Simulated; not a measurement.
**Mo⁸⁺ in [Ar] 3d10 4s2 4p4: an all-electron calculation**

Wanted: eigenvalues, radial structure and energy terms of the molybdenum ion Mo8+.

The numbers are computed with a radial shooting solver on a logarithmic mesh, Libxc functionals (scalar-relativistic Kohn-Sham, MS2 meta-GGA, spin-polarised, spherical densities, finite nucleus; open shells are filled with parallel spins first), except any that are marked as measured or tabulated.

## (1) What is computed

```
element            : molybdenum (Z = 42)
charge             : +8
electrons          : 34
configuration      : [Ar] 3d10 4s2 4p4
nuclear rms radius : 4.4091 fm
```

The outer shells:

Mo⁸⁺
```
[Ar] core
3d [↑↓][↑↓][↑↓][↑↓][↑↓]
4s [↑↓]
4p [↑↓][↑ ][↑ ]
```

## (2) The calculation

Input:

```text
Z 42
configuration [Ar] 3d10 4s2 4p4
relativity scalar-relativistic
functional ms2,regtpss
spin polarised
nucleus finite rms 4.4091 fm
c 137.035999084
```

Q: Predict the outcome of this run.

**Answer**, as computed:

| quantity | value |
| --- | --- |
| total energy | -4030.88598 hartree |
| exchange-correlation share of it | 2.96 % |
| −T/E | 1.0313 |
| highest occupied level | 4p down, -153.90 eV |
| most extended occupied level | 4p down, <r> = 1.11 bohr |
| radius at density 0.001 e/bohr³ | 2.39 bohr |
| maxima of the radial density | 3 |
| ionisation energy, NIST | 164.1 (exp.) eV |

The radial density shows 3 maxima for 4 occupied principal shells; where shells overlap, one shows as a shoulder or not at all. Relativity lifts −T/E to 1.031. The top level binds by 153.90 eV, 94 % of the NIST ionisation energy of 164.1 eV. Open shells are spherical and high-spin; term and fine-structure splittings are not resolved.

**Sources of the measured values.**

From NIST: ionisation energy of Mo⁸⁺ 164.12 ± 0.09 eV.

The run behind this took 0.12 s (wall time) on one thread (processor not recorded).
